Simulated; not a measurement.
# Mg12ClO12: the cost of one run

Method: DFT PBE, scalar-relativistic, plane waves, PAW.

The COD cell was measured well above room temperature, so it is larger than a cold one.

6 further runs of the same task are left out: 6 set aside as unsound or not needed. Runs told in other sessions of the task aren't counted.

## (1) The structure to begin with

It takes space group Pmm2 (No. 25, orthorhombic). Conventional cell: a = 6.017 Å, b = 6.017 Å, c = 19.780 Å, α = 90.00°, β = 90.00°, γ = 90.00°. Around Mg (site symmetry m) lie 5 O at 2.12 to 2.13 Å. Around O (site symmetry m) lie 5 Mg at 2.13 Å. Around Mg (site symmetry m) lie 6 O at 2.13 to 2.15 Å. Around O (site symmetry m) lie 6 Mg at 2.11 to 2.13 Å. Only part of the 13 independent sites is listed.

As a file:

```
Mg O Cl
1.0
     6.01718    0.00000    0.00000
     0.00000    6.01718    0.00000
     0.00000    0.00000   19.77996
Mg O Cl
12 12 1
Direct
  0.25000 0.25000 0.20222
  0.25000 0.75000 0.20222
  0.75000 0.25000 0.20222
  0.75000 0.75000 0.20222
  0.00000 0.00000 0.31003
  0.00000 0.50000 0.31003
  0.50000 0.00000 0.31003
  0.50000 0.50000 0.31003
  0.25000 0.25000 0.41613
  0.25000 0.75000 0.41613
  0.75000 0.25000 0.41613
  0.75000 0.75000 0.41613
  0.00000 0.00000 0.20222
  0.00000 0.50000 0.20222
  0.50000 0.00000 0.20222
  0.50000 0.50000 0.20222
  0.25000 0.25000 0.30954
  0.25000 0.75000 0.30954
  0.75000 0.25000 0.30954
  0.75000 0.75000 0.30954
  0.00000 0.00000 0.41860
  0.00000 0.50000 0.41860
  0.50000 0.00000 0.41860
  0.50000 0.50000 0.41860
  0.00000 0.25000 0.54080
```

This is the geometry of the first run shown, built on a cell relaxed beforehand with the same method.

## (2) Plan of the line

Atoms count from 1 in the order of the input.

Cl is moved over the surface cell; relaxed at each place: the height of the adsorbate's atoms; substrate rigid; the origin of the map has the adsorbate above O21.

First coordinate, position of Cl25 along the first surface vector, from above O21: 8 values from 0.000 to 0.875, periodic. Second coordinate, position of Cl25 along the second surface vector, from above O21: 8 values from 0.000 to 0.875, periodic.

Relaxed at each point: the height of the adsorbate's atoms; substrate rigid. Points are written as (first, second).

The two vectors of the plane (Å): (3.009, 0.000, 0.000); (0.000, 3.009, 0.000).

## (3) The run at (0/8, 4/8) of the map's two axes

File input.yaml:

```yaml
crystal:
  lattice:
    - [6.0171792582, 0.0, 0.0]
    - [0.0, 6.0171792582, 0.0]
    - [0.0, 0.0, 19.7799623436]
  atoms:
    - { symbol: Mg, position: [0.25, 0.25, 0.2022248541] }
    - { symbol: Mg, position: [0.25, 0.75, 0.2022248541] }
    - { symbol: Mg, position: [0.75, 0.25, 0.2022248541] }
    - { symbol: Mg, position: [0.75, 0.75, 0.2022248541] }
    - { symbol: O, position: [0.0, 0.0, 0.2022248541] }
    - { symbol: O, position: [0.0, 0.5, 0.2022248541] }
    - { symbol: O, position: [0.5, 0.0, 0.2022248541] }
    - { symbol: O, position: [0.5, 0.5, 0.2022248541] }
    - { symbol: Mg, position: [0.0, 0.0, 0.3100331119] }
    - { symbol: Mg, position: [0.0, 0.5, 0.3100331119] }
    - { symbol: Mg, position: [0.5, 0.0, 0.3100331119] }
    - { symbol: Mg, position: [0.5, 0.5, 0.3100331119] }
    - { symbol: O, position: [0.25, 0.25, 0.309540924] }
    - { symbol: O, position: [0.25, 0.75, 0.309540924] }
    - { symbol: O, position: [0.75, 0.25, 0.309540924] }
    - { symbol: O, position: [0.75, 0.75, 0.309540924] }
    - { symbol: Mg, position: [0.25, 0.25, 0.4161289122] }
    - { symbol: Mg, position: [0.25, 0.75, 0.4161289122] }
    - { symbol: Mg, position: [0.75, 0.25, 0.4161289122] }
    - { symbol: Mg, position: [0.75, 0.75, 0.4161289122] }
    - { symbol: O, position: [0.0, 0.0, 0.4186035443] }
    - { symbol: O, position: [0.0, 0.5, 0.4186035443] }
    - { symbol: O, position: [0.5, 0.0, 0.4186035443] }
    - { symbol: O, position: [0.5, 0.5, 0.4186035443] }
    - { symbol: Cl, position: [0.0, 0.25, 0.5408023697], spin: 1.0 }
basis:
  ecutwfc: 420
kpoints:
  mp_grid: { grid: [5, 5, 1] }
hamiltonian:
  xc: pbe
  pseudopotentials: { kind: paw, paw: { folder: soft_1 } }
scf:
  occupations: { method: gaussian, width: 0.05 }
output:
  forces: true
  eigenvalues: true
  populations: true
magnetization:
  spin_polarized: true
relax:
  adjacent_minimum: "off"
  f_tol: 0.025
  max_steps: 16
  constraints:
    - { sites: [0, 1, 2, 3, 4, 5, 6, 7, 8, 9, 10, 11, 12, 13, 14, 15, 16, 17, 18, 19, 20, 21, 22, 23] }
    - { sites: [24], fix: xy }
efield:
  axis: 3
  dipole_correction: true
  ramp_width: 0.04
```

Launch:

```sh
> dft run input.yaml --threads 8 --pin off --max-ram 22528MiB --backend cpu --events-out ev --progress --plain --runs-dir out
```

What time and memory should one allow on 8 threads of Arm Neoverse N1, shared host?

About 3.4 min, with a peak of 3.7 GiB.
